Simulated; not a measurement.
# EuAl2Si2 (P-3m1): the equilibrium volume, part 3 of 3

At what volume is EuAl2Si2 (P-3m1) free of pressure?

DFT r²SCAN, scalar-relativistic, plane waves, PAW (the target; the first runs use scalar-relativistic PBE).

**4. Volume 21.440 Å³/atom, shape and atoms relaxed**

Input file input.yaml:

```yaml
crystal:
  lattice:
    - [4.179843848, 0.0, 0.0]
    - [-2.089921924, 3.6198509562, 0.0]
    - [0.0, 0.0, 7.0849059514]
  atoms:
    - { symbol: Eu, position: [0.0, 0.0, 0.0], spin: 7.42 }
    - { symbol: Al, position: [0.3333333333, 0.6666666667, 0.6308216377] }
    - { symbol: Al, position: [0.6666666667, 0.3333333333, 0.3691783623] }
    - { symbol: Si, position: [0.3333333333, 0.6666666667, 0.2680537181] }
    - { symbol: Si, position: [0.6666666667, 0.3333333333, 0.7319462819] }
basis:
  ecutwfc: 500
  ecutrho_ratio: 4
kpoints:
  mp_grid: { grid: [8, 8, 4] }
hamiltonian:
  xc: r2scan
scf:
  occupations: { method: gaussian, width: 0.05 }
output:
  forces: true
  stress: true
  eigenvalues: true
  populations: true
magnetization:
  spin_polarized: true
relax:
  f_tol: 0.01
  max_steps: 40
  cell: { stress_tol: 0.1, fix: [volume] }
```

On the command line:

```
dft run input.yaml --threads 4 --pin off --max-ram 7168MiB --backend cpu --events-out ev --progress --plain --runs-dir out
```

The program printed:

```text
Warning: where an SCF of this run starts from atoms to list the orders of its open shells, Eu (site 0, from 0) starts with 6.32 μB on its 4f shell and 0.68 μB on its 5d shell, in the place of the 7.42 μB that the deck gives it: its open shells can hold no more by Hund's first rule. To start from spheres of the given moment, type scf.initial_density.shell_occupations: []
Warning: RAYON_NUM_THREADS=4 ignored (pool sized by the plan → 4); use --threads N
Eu: projections on atomic orbitals take those of the free atom [Kr 4d10] 4f7 5s2 5p6 5d0 6s2, of charge +0.00 (hamiltonian.pseudopotentials.projection_atoms); the dataset's partial waves leave at most 1.0e-3 of an orbital's norm unspanned inside its sphere
Engine: dft, aarch64-unknown-linux-gnu
Pseudopotentials: kind: paw
Pseudopotential: Eu, paw, valence charge 17, recommended cutoff 500 eV (meta_gga), Eu.paw
Pseudopotential: Al, paw, valence charge 3, recommended cutoff 500 eV (meta_gga), Al.paw
Pseudopotential: Si, paw, valence charge 4, recommended cutoff 500 eV (meta_gga), Si.paw
Functional definition: r2SCAN
  parameter k0 = 0.174
  parameter k1 = 0.065
  parameter a1 = 4.9479
  exchange = r2scan_x(k0 = k0, k1 = k1, a1 = a1)
  correlation = r2scan_c
Crystal: 5 atoms, lattice volume = 107.198 Å³
Basis set: ecut = 500 eV, 2719 PW (Γ), exchange–correlation on 128×128×216 points (64 copies of the dense FFT grid, shifted against one another)
Bands: 25, of which v1, the nominal top of the filled ones, is band 16 counted from 1 (15 counted from 0)
Symmetry: 12 space group operations
Space group: P-3m1 (ITA 164), of the structure as read, at distance tolerance 4.8e-5 Å
Magnetic group: BNS 164.85 (UNI 1315), of the structure as read, at distance tolerance 4.8e-5 Å
k-points: 35 of 256
Non-local potential: Eu, projectors of the file, l = 0: 3, l = 1: 2, l = 2: 2, l = 3: 3
Non-local potential: Al, projectors of the file, l = 0: 2, l = 1: 2, l = 2: 1
Non-local potential: Si, projectors of the file, l = 0: 2, l = 1: 2, l = 2: 2
PAW form: soft (Blöchl's): semilocal exchange-correlation on the pseudo side does not see the compensation charge
PAW frozen core: Eu, regenerated for the run's functional (the file was generated under x = pbe(κ = 0.804, μ = 0.2195149727645171), c = pbe(β = 0.06672455060314922))
PAW frozen core: Al, regenerated for the run's functional (the file was generated under x = pbe(κ = 0.804, μ = 0.2195149727645171), c = pbe(β = 0.06672455060314922))
PAW frozen core: Si, regenerated for the run's functional (the file was generated under x = pbe(κ = 0.804, μ = 0.2195149727645171), c = pbe(β = 0.06672455060314922))
PAW one-centre angular grid: Eu, 2702 points (default); XC on 160 Gauss nodes
PAW one-centre angular grid: Al, 302 points (default); XC on 160 Gauss nodes
PAW one-centre angular grid: Si, 302 points (default); XC on 160 Gauss nodes
Initial density: superposition of atomic densities (chi_scale 0.1, normalization cell)
Starting moments: Σ|m| = 7.42 μB on 1 of 5 sites
Initial wavefunctions: pseudopotential atomic-orbital guess
Functional: x = r2scan, c = r2scan; τ floored in thin density (d = 2e-4 eV/Å³)
SCF iter   1: F=—  HF=-11140.360620 eV  |F-HF|=—  |Δ(HF+E_count)|=         —  Δρ=2.85e-2 (↑2.85e-2 ↓2.12e-2)  dr2=1.67e0  dr2_τ=7.60e-3  dr2_m=3.50e-1  M=6.774 μB ∫|m|=6.958 μB  β_m=1.00  ethr=3.10e-3  ⟨swp⟩=7.0  Hψ=9478  notcnv=0
Mixer restart at iter 1: flushing history
preconditioner: auto → Kerker (q_TF=auto, 2.219 Å⁻¹)  [metal: Δε(μ)=0.004 eV  Ē_g=7.192 eV  σ=0.050 eV  W_gap=0.04  n_scr=22 (ndim 8)  ℏωp=17.2 eV  f_vac=0.000  D(μ)=5.37/eV (n_scr^D=42)]
spin=Collinear: Kerker preconditioning applied to the charge; magnetization (m = ρ↑ − ρ↓) channel mixes plain (no charge-response kernel on spin).
SCF iter   2: F=—  HF=-11140.689305 eV  |F-HF|=—  |Δ(HF+E_count)|=   3.29e-1  Δρ=1.29e-2 (↑1.29e-2 ↓1.28e-2)  dr2=1.01e0  dr2_τ=4.06e-3  dr2_m=2.16e-3  M=6.770 μB ∫|m|=6.993 μB  β_m=1.00  ethr=3.10e-3  ⟨swp⟩=2.9  Hψ=3712  notcnv=0  defer=117  κ⁻¹=1.0e0(r=1)
SCF iter   3: F=—  HF=-11140.866903 eV  |F-HF|=—  |Δ(HF+E_count)|=   1.78e-1  Δρ=8.56e-3 (↑8.56e-3 ↓8.54e-3)  dr2=4.48e-1  dr2_τ=7.94e-4  dr2_m=5.84e-4  M=6.786 μB ∫|m|=7.056 μB  β_m=1.00  ethr=3.10e-3  ⟨swp⟩=3.3  Hψ=2829  notcnv=0  defer=120  κ⁻¹=2.1e-1(r=2)
SCF iter   4: F=—  HF=-11141.120465 eV  |F-HF|=—  |Δ(HF+E_count)|=   2.54e-1  Δρ=4.02e-3 (↑4.02e-3 ↓2.31e-3)  dr2=7.39e-2  dr2_τ=2.28e-4  dr2_m=1.81e-3  M=6.835 μB ∫|m|=7.165 μB  β_m=1.00  ethr=1.45e-3  ⟨swp⟩=3.0  Hψ=3996  notcnv=0  defer=135  κ⁻¹=1.5e-2(r=3)
SCF iter   5: F=—  HF=-11141.133868 eV  |F-HF|=—  |Δ(HF+E_count)|=   1.34e-2  Δρ=3.76e-3 (↑3.76e-3 ↓2.28e-3)  dr2=7.04e-2  dr2_τ=1.19e-4  dr2_m=1.05e-3  M=6.841 μB ∫|m|=7.162 μB  β_m=1.00  ethr=2.38e-4  ⟨swp⟩=1.7  Hψ=2092  notcnv=0  defer=140  κ⁻¹=5.2e-4(r=4)
SCF iter   6: F=—  HF=-11141.189548 eV  |F-HF|=—  |Δ(HF+E_count)|=   5.57e-2  Δρ=1.96e-3 (↑1.21e-3 ↓1.96e-3)  dr2=1.87e-2  dr2_τ=1.51e-4  dr2_m=7.48e-4  M=6.876 μB ∫|m|=7.150 μB  β_m=1.00  ethr=2.27e-4  ⟨swp⟩=3.9  Hψ=4041  notcnv=0  defer=161  κ⁻¹=2.4e-4(r=5)
SCF iter   7: F=—  HF=-11141.194654 eV  |F-HF|=—  |Δ(HF+E_count)|=   5.11e-3  Δρ=9.84e-4 (↑9.84e-4 ↓8.44e-4)  dr2=2.79e-3  dr2_τ=2.42e-5  dr2_m=7.98e-5  M=6.907 μB ∫|m|=7.164 μB  β_m=1.00  ethr=6.04e-5  ⟨swp⟩=3.9  Hψ=4246  notcnv=0  defer=164  κ⁻¹=1.2e-4(r=6)
SCF iter   8: F=—  HF=-11141.196734 eV  |F-HF|=—  |Δ(HF+E_count)|=   2.08e-3  Δρ=6.62e-4 (↑6.62e-4 ↓5.25e-4)  dr2=1.27e-3  dr2_τ=6.64e-6  dr2_m=2.11e-5  M=6.904 μB ∫|m|=7.174 μB  β_m=1.00  ethr=9.01e-6  ⟨swp⟩=2.5  Hψ=2930  notcnv=0  defer=178  κ⁻¹=1.1e-4(r=7)
SCF iter   9: F=—  HF=-11141.197907 eV  |F-HF|=—  |Δ(HF+E_count)|=   1.17e-3  Δρ=3.49e-4 (↑3.49e-4 ↓1.98e-4)  dr2=2.42e-4  dr2_τ=9.39e-7  dr2_m=2.11e-5  M=6.899 μB ∫|m|=7.176 μB  β_m=1.00  ethr=4.10e-6  ⟨swp⟩=2.1  Hψ=3223  notcnv=0  defer=185  κ⁻¹=2.8e-5(r=8)
SCF iter  10: F=—  HF=-11141.198067 eV  |F-HF|=—  |Δ(HF+E_count)|=   1.59e-4  Δρ=2.02e-4 (↑2.02e-4 ↓9.57e-5)  dr2=1.30e-4  dr2_τ=4.87e-7  dr2_m=7.29e-6  M=6.896 μB ∫|m|=7.166 μB  β_m=1.00  ethr=7.79e-7  ⟨swp⟩=2.0  Hψ=2785  notcnv=0  defer=185  κ⁻¹=1.0e-5(r=8)
SCF iter  11: F=—  HF=-11141.198152 eV  |F-HF|=—  |Δ(HF+E_count)|=   8.53e-5  Δρ=1.13e-4 (↑1.13e-4 ↓7.34e-5)  dr2=5.29e-5  dr2_τ=1.62e-7  dr2_m=2.96e-6  M=6.895 μB ∫|m|=7.165 μB  β_m=1.00  ethr=4.18e-7  ⟨swp⟩=2.0  Hψ=2799  notcnv=0  defer=185  κ⁻¹=4.7e-6(r=8)
SCF iter  12: F=—  HF=-11141.198206 eV  |F-HF|=—  |Δ(HF+E_count)|=   5.44e-5  Δρ=1.07e-4 (↑1.07e-4 ↓3.33e-5)  dr2=1.38e-5  dr2_τ=2.88e-8  dr2_m=2.26e-6  M=6.893 μB ∫|m|=7.166 μB  β_m=1.00  ethr=1.71e-7  ⟨swp⟩=2.0  Hψ=3073  notcnv=0  defer=186  κ⁻¹=2.3e-5(r=8)
SCF iter  13: F=—  HF=-11141.198206 eV  |F-HF|=—  |Δ(HF+E_count)|=   1.09e-7  Δρ=2.29e-5 (↑2.29e-5 ↓2.23e-5)  dr2=1.40e-6  dr2_τ=1.05e-8  dr2_m=1.96e-7  M=6.894 μB ∫|m|=7.168 μB  β_m=1.00  ethr=4.46e-8  ⟨swp⟩=2.0  Hψ=2865  notcnv=0  defer=184  κ⁻¹=1.8e-5(r=8)
SCF iter  14: F=—  HF=-11141.198207 eV  |F-HF|=—  |Δ(HF+E_count)|=   4.91e-7  Δρ=2.22e-5 (↑2.22e-5 ↓1.29e-5)  dr2=7.39e-7  dr2_τ=5.68e-9  dr2_m=1.14e-7  M=6.894 μB ∫|m|=7.168 μB  β_m=1.00  ethr=4.53e-9  ⟨swp⟩=2.0  Hψ=2836  notcnv=0  defer=185  κ⁻¹=1.9e-5(r=8)
SCF iter  15: F=—  HF=-11141.198208 eV  |F-HF|=—  |Δ(HF+E_count)|=   8.62e-7  Δρ=7.76e-6 (↑7.76e-6 ↓5.97e-6)  dr2=1.42e-7  dr2_τ=1.53e-9  dr2_m=7.85e-9  M=6.894 μB ∫|m|=7.167 μB  β_m=1.00  ethr=2.38e-9  ⟨swp⟩=2.0  Hψ=2835  notcnv=0  defer=184  κ⁻¹=2.8e-5(r=8)
SCF iter  16: F=—  HF=-11141.198208 eV  |F-HF|=—  |Δ(HF+E_count)|=   8.85e-8  Δρ=5.15e-6 (↑5.15e-6 ↓2.90e-6)  dr2=5.17e-8  dr2_τ=3.46e-10  dr2_m=5.00e-9  M=6.894 μB ∫|m|=7.167 μB  β_m=1.00  ethr=4.57e-10  ⟨swp⟩=2.2  Hψ=2680  notcnv=0  defer=184  κ⁻¹=5.7e-6(r=8)
SCF iter  17: F=-11141.198208 eV  HF=-11141.198208 eV  |F-HF|=6.48e-10  |Δ(HF+E_count)|=   5.73e-8  Δρ=3.24e-6 (↑3.24e-6 ↓1.34e-6)  dr2=1.29e-8  dr2_τ=5.92e-11  dr2_m=2.97e-9  M=6.894 μB ∫|m|=7.167 μB  ethr=1.67e-10  ⟨swp⟩=11.8  Hψ=9816  notcnv=0
SCF 1 converged in 17 iterations: F = -11141.198208 eV  dr2 = 1.29e-8
relax step   1: F+E_penalty+E_count = -11141.19820788 eV  Δ(F+E_penalty+E_count) = +0.000e0 eV  max|allowed force component| = 1.589e-2 eV/Å  Δτ_max = 0.0000 Å  P = -0.076 GPa  Ω = 107.198 Å³  fix = [volume]  reactions: volume -0.076 GPa  (17 SCF iters, dr2 threshold 1.00e-7 eV, accepted)
[... 17 lines left out ...]
relax step   2: F+E_penalty+E_count = -11141.19825000 eV  Δ(F+E_penalty+E_count) = -4.212e-5 eV  max|allowed force component| = 3.059e-3 eV/Å  Δτ_max = 0.0024 Å  P = -0.042 GPa  Ω = 107.198 Å³  energy of the carried Pulay correction = +3.775e-16 eV  fix = [volume]  reactions: volume -0.042 GPa  (9 SCF iters, dr2 threshold 1.58e-8 eV, accepted)
[... 14 lines left out ...]
relax step   3: F+E_penalty+E_count = -11141.19825341 eV  Δ(F+E_penalty+E_count) = -3.407e-6 eV  max|allowed force component| = 3.062e-3 eV/Å  Δτ_max = 0.0000 Å  P = -0.042 GPa  Ω = 107.198 Å³  fix = [volume]  reactions: volume -0.042 GPa  stress off target by 1.70e-3 GPa on what of the cell is left free  SCF on the basis re-selected at this cell (its energy is not comparable with the rows above)  (8 SCF iters)
basis re-selected at this cell: Δ(F+E_penalty+E_count) = -3.407e-6 eV, ΔP = -0.000 GPa vs the last step (what re-selecting the basis moved, of the pressure what is left beyond the Pulay correction that the steps carried, after the strain that the cell walked since its last selection, with what the two solves' SCF thresholds leave and, on support functions, any second-order correction that the steps lacked; it is no measure of the basis error at this ecutwfc). This SCF's stress stands 1.70e-3 GPa from its target on what of the cell is left free (relax.cell.stress_tol is 1.00e-1 GPa) and its largest allowed force component is 3.06e-3 eV/Å (relax.f_tol is 1.00e-2 eV/Å): within both
SCF converged after 8 iterations
Stability not checked: this state was not tested for a lower state beside it, because the mixer in use, unlike msr1, does not test its closes by its own steps (another_mixer; see scf.mixing.algorithm and scf.lower_state_search)
Magnetization: 6.8939 μB (18.9469 up, 12.0531 down)
Absolute magnetization: 7.1684 μB (∫|ρ↑−ρ↓|, with the PAW one-centre terms)
Spin contamination: 0.0709 ħ² per cell (⟨S²⟩ above its minimum at these occupations)
Per-site moments (μB) at R_I (Å): [(6.751810962564942, 1.2674157060002518), (-0.00804674296689719, 1.037935265444442), (-0.008046742966897136, 1.037935265444442), (-0.03597856552195486, 1.037935265444442), (-0.035978565521954574, 1.037935265444442)]
Free energy (F): -11141.198253 eV
Harris-Foulkes:  -11141.198253 eV  (|F-HF|=1.46e-11)
Internal energy: -11141.196497 eV  (E = F + TS)
E sigma→0 (E₀):  -11141.197375 eV
Entropy (-TS):   -0.001756 eV (-0.351 meV/atom)
Fermi energy:    8.310682 eV
--- Per-component energies (eV) ---
  E_band       = -14.580983
  E_kinetic    = 481.191870
  E_local      = -2639.856463  (includes V_loc(G=0)·N_el)
  E_nonlocal   = 536.623260
  E_hartree    = 1102.625851
  E_xc         = -349.037099
  E_vxc        = -388.902469  (∫ρ·V_xc dr)
  E_paw        = -8389.592300  (= ΣΔE_a)
  E_vpaw       = -228.067143  (= ΣTr[D̂ρ^β])
  E_aug_tail   = 0.000008  (compensation charges beyond the density's cutoff)
  E_vtau       = 19.178385  (kinetic-family band-sum trace: ∫τ·v_τ [+ j·A + Jᵃ·Aᵃ] dr)
  E_ewald      = -1883.159286
  E_core_change = 0.007661  (= ΣΔE_core)
  E_smearing   = -0.001756  (= −TS)
  E_closure    = 0.000000  (closes the sum)
  Σ components = -11141.198253   (vs F -11141.198253, Δ=0.00e0)
--- Forces (eV/Å), atoms counted from 1 ---
  atom   1  Eu    -0.00000000    -0.00000000     0.00000000
  atom   2  Al     0.00000000     0.00000000     0.00239610
  atom   3  Al     0.00000000    -0.00000000    -0.00239610
  atom   4  Si    -0.00000000     0.00000000    -0.00306182
  atom   5  Si    -0.00000000    -0.00000000     0.00306182
  max |Σ_I F_I| component: 3.70e-17 eV/Å
--- Stress (GPa, compression-positive) ---
       -0.043180       0.000000      -0.000000
        0.000000      -0.043180       0.000000
       -0.000000       0.000000      -0.040625
  P = ⅓ Tr σ = -0.0423 GPa (-0.423 kbar)
--- Band table (eV; the first three rows and the last of 70) ---
  k-point 0 ↑: bands = ["-34.1831", "-12.4394", "-12.2619", "-12.2619", "-2.7810", "-0.3020", "2.9457", "6.5625", "6.5625", "7.6156", "7.6476", "7.6476", "7.9047", "7.9964", "7.9964", "8.1124", "8.4175", "8.8959", "8.8959", "9.2090", "9.7847", "9.9627", "9.9627", "10.7340", "10.7340"]
  k-point 1 ↑: bands = ["-34.1831", "-12.4402", "-12.2619", "-12.2619", "-2.6513", "-0.6874", "3.6342", "6.6763", "6.6763", "6.9941", "7.5734", "7.5734", "7.8845", "8.0016", "8.0016", "8.0921", "8.1124", "8.4492", "8.4492", "8.8350", "9.9331", "9.9331", "10.5353", "11.0842", "11.0842"]
  k-point 2 ↑: bands = ["-34.1831", "-12.4409", "-12.2619", "-12.2619", "-2.4800", "-1.0614", "4.7114", "5.7802", "6.8528", "6.8528", "7.4087", "7.4087", "7.8944", "8.0063", "8.0063", "8.0324", "8.1124", "8.1950", "8.1950", "8.7754", "9.7398", "9.7398", "10.7769", "12.2167", "12.2167"]
  k-point 34 ↓: bands = ["-30.5445", "-9.8825", "-9.7971", "-9.7914", "-0.4633", "0.1170", "2.7301", "3.0606", "4.2130", "5.4548", "6.0302", "6.6603", "9.8072", "10.1522", "11.4719", "12.3718", "12.5882", "13.4278", "13.6358", "13.9094", "14.1416", "14.3711", "14.4083", "14.4651", "14.6946"]
--- Relaxed structure (2 steps of the walk, 2 accepted, 1 SCFs on fresh bases) ---
  F+E_penalty+E_count = -11141.19825341 eV   max|allowed force component| = 3.062e-3 eV/Å   (the final SCF, on the basis selected at the relaxed cell)
  cell:  # Å, volume = 107.1975 Å³
    - [4.178429822164773, 0.0, 0.0]
    - [-2.0892149110823865, 3.6186263739251876, -1.5654226730086875e-33]
    - [0.0, -3.0639030575081422e-33, 7.089701980310248]
  atoms:
    - { symbol: Eu, position: [1.220865441849908e-35, 2.748908219254128e-35, 0.0] }
    - { symbol: Al, position: [0.3333333333333333, 0.6666666666666666, 0.6307297377874642] }
    - { symbol: Al, position: [0.6666666666666666, 0.3333333333333333, 0.3692702622125357] }
    - { symbol: Si, position: [0.3333333333333333, 0.6666666666666666, 0.2683889332925863] }
    - { symbol: Si, position: [0.6666666666666666, 0.3333333333333333, 0.7316110667074137] }
--- Löwdin populations: 5 sites ---
  site symbol       q [e]    m [muB]
     0     Eu     16.8448     7.0088
     1     Al      2.6565     0.0071
     2     Al      2.6565     0.0071
     3     Si      4.3491    -0.0696
     4     Si      4.3491    -0.0696
  spilling = 0.004642 (of n_electrons = 31.000000)
```

Wall time 37 s (4 threads of Arm Neoverse V1, shared host); peak memory 0.81 GiB.

The steps of the relaxation:

```tsv
step	energy from step 1 (meV/atom)	largest force component (eV/Å)	pressure (GPa)	volume (Å³/atom)
1	0.0	0.016	-0.08	21.440
2	0.0	0.003	-0.04	21.440
3	0.0	0.003	-0.04	21.440
```

Step 1 is the start. Step 3 repeats the geometry before it on a plane-wave basis chosen anew for the final cell, which leaves the energy as it was. The run keeps the 12 symmetry operations that it found, so it can't reach a distortion that breaks them.

This gives: volume 21.440 Å³/atom, pressure -0.04 GPa, metallic, spin moments in the atoms' spheres Eu 6.75 μB.

**5. Pressure against volume so far**

```tsv
step	level	mesh	relaxed	volume (Å³/atom)	pressure (GPa)
2	PBE	6×6×4	all	21.354	-0.03
3	r²SCAN	8×8×4	shape, atoms	21.354	0.21
4	r²SCAN	8×8×4	shape, atoms	21.440	-0.04
```

How the cell compares, before and after:

| cell as typed | before | after | change |
| --- | --- | --- | --- |
| a (Å) | 4.195 | 4.178 | -0.4 % |
| b (Å) | 4.195 | 4.178 | -0.4 % |
| c (Å) | 7.283 | 7.090 | -2.7 % |
| volume (Å³/atom) | 22.198 | 21.440 | -3.4 % |
| shortest distance (Å) | 2.548 | 2.516 | -1.2 % |
| space group | P-3m1 | P-3m1 | same |

**6. What came out**

What follows sums up all 3 parts. Changes of volume or cell count from the first structure of part 1.

```
               quantity                                                                       value
                 volume                                                              21.440 Å³/atom
               pressure                                                                   -0.04 GPa
      conventional cell  a = 4.178 Å, b = 4.178 Å, c = 7.090 Å, α = 90.00°, β = 90.00°, γ = 120.00°
        gap on the mesh                                                                none (metal)
spin moments in spheres                                                                  Eu 6.75 μB
```

What this shows: From the first run shown, the volume went from 22.20 to 21.44 Å³/atom (-3.4 %) in 3 runs, where the pressure is zero within 0.04 GPa. No U acts on the 4f shell, so its levels can lie too near the Fermi level. Spin–orbit coupling is left out, though the cell holds Eu; it splits the 4f levels.
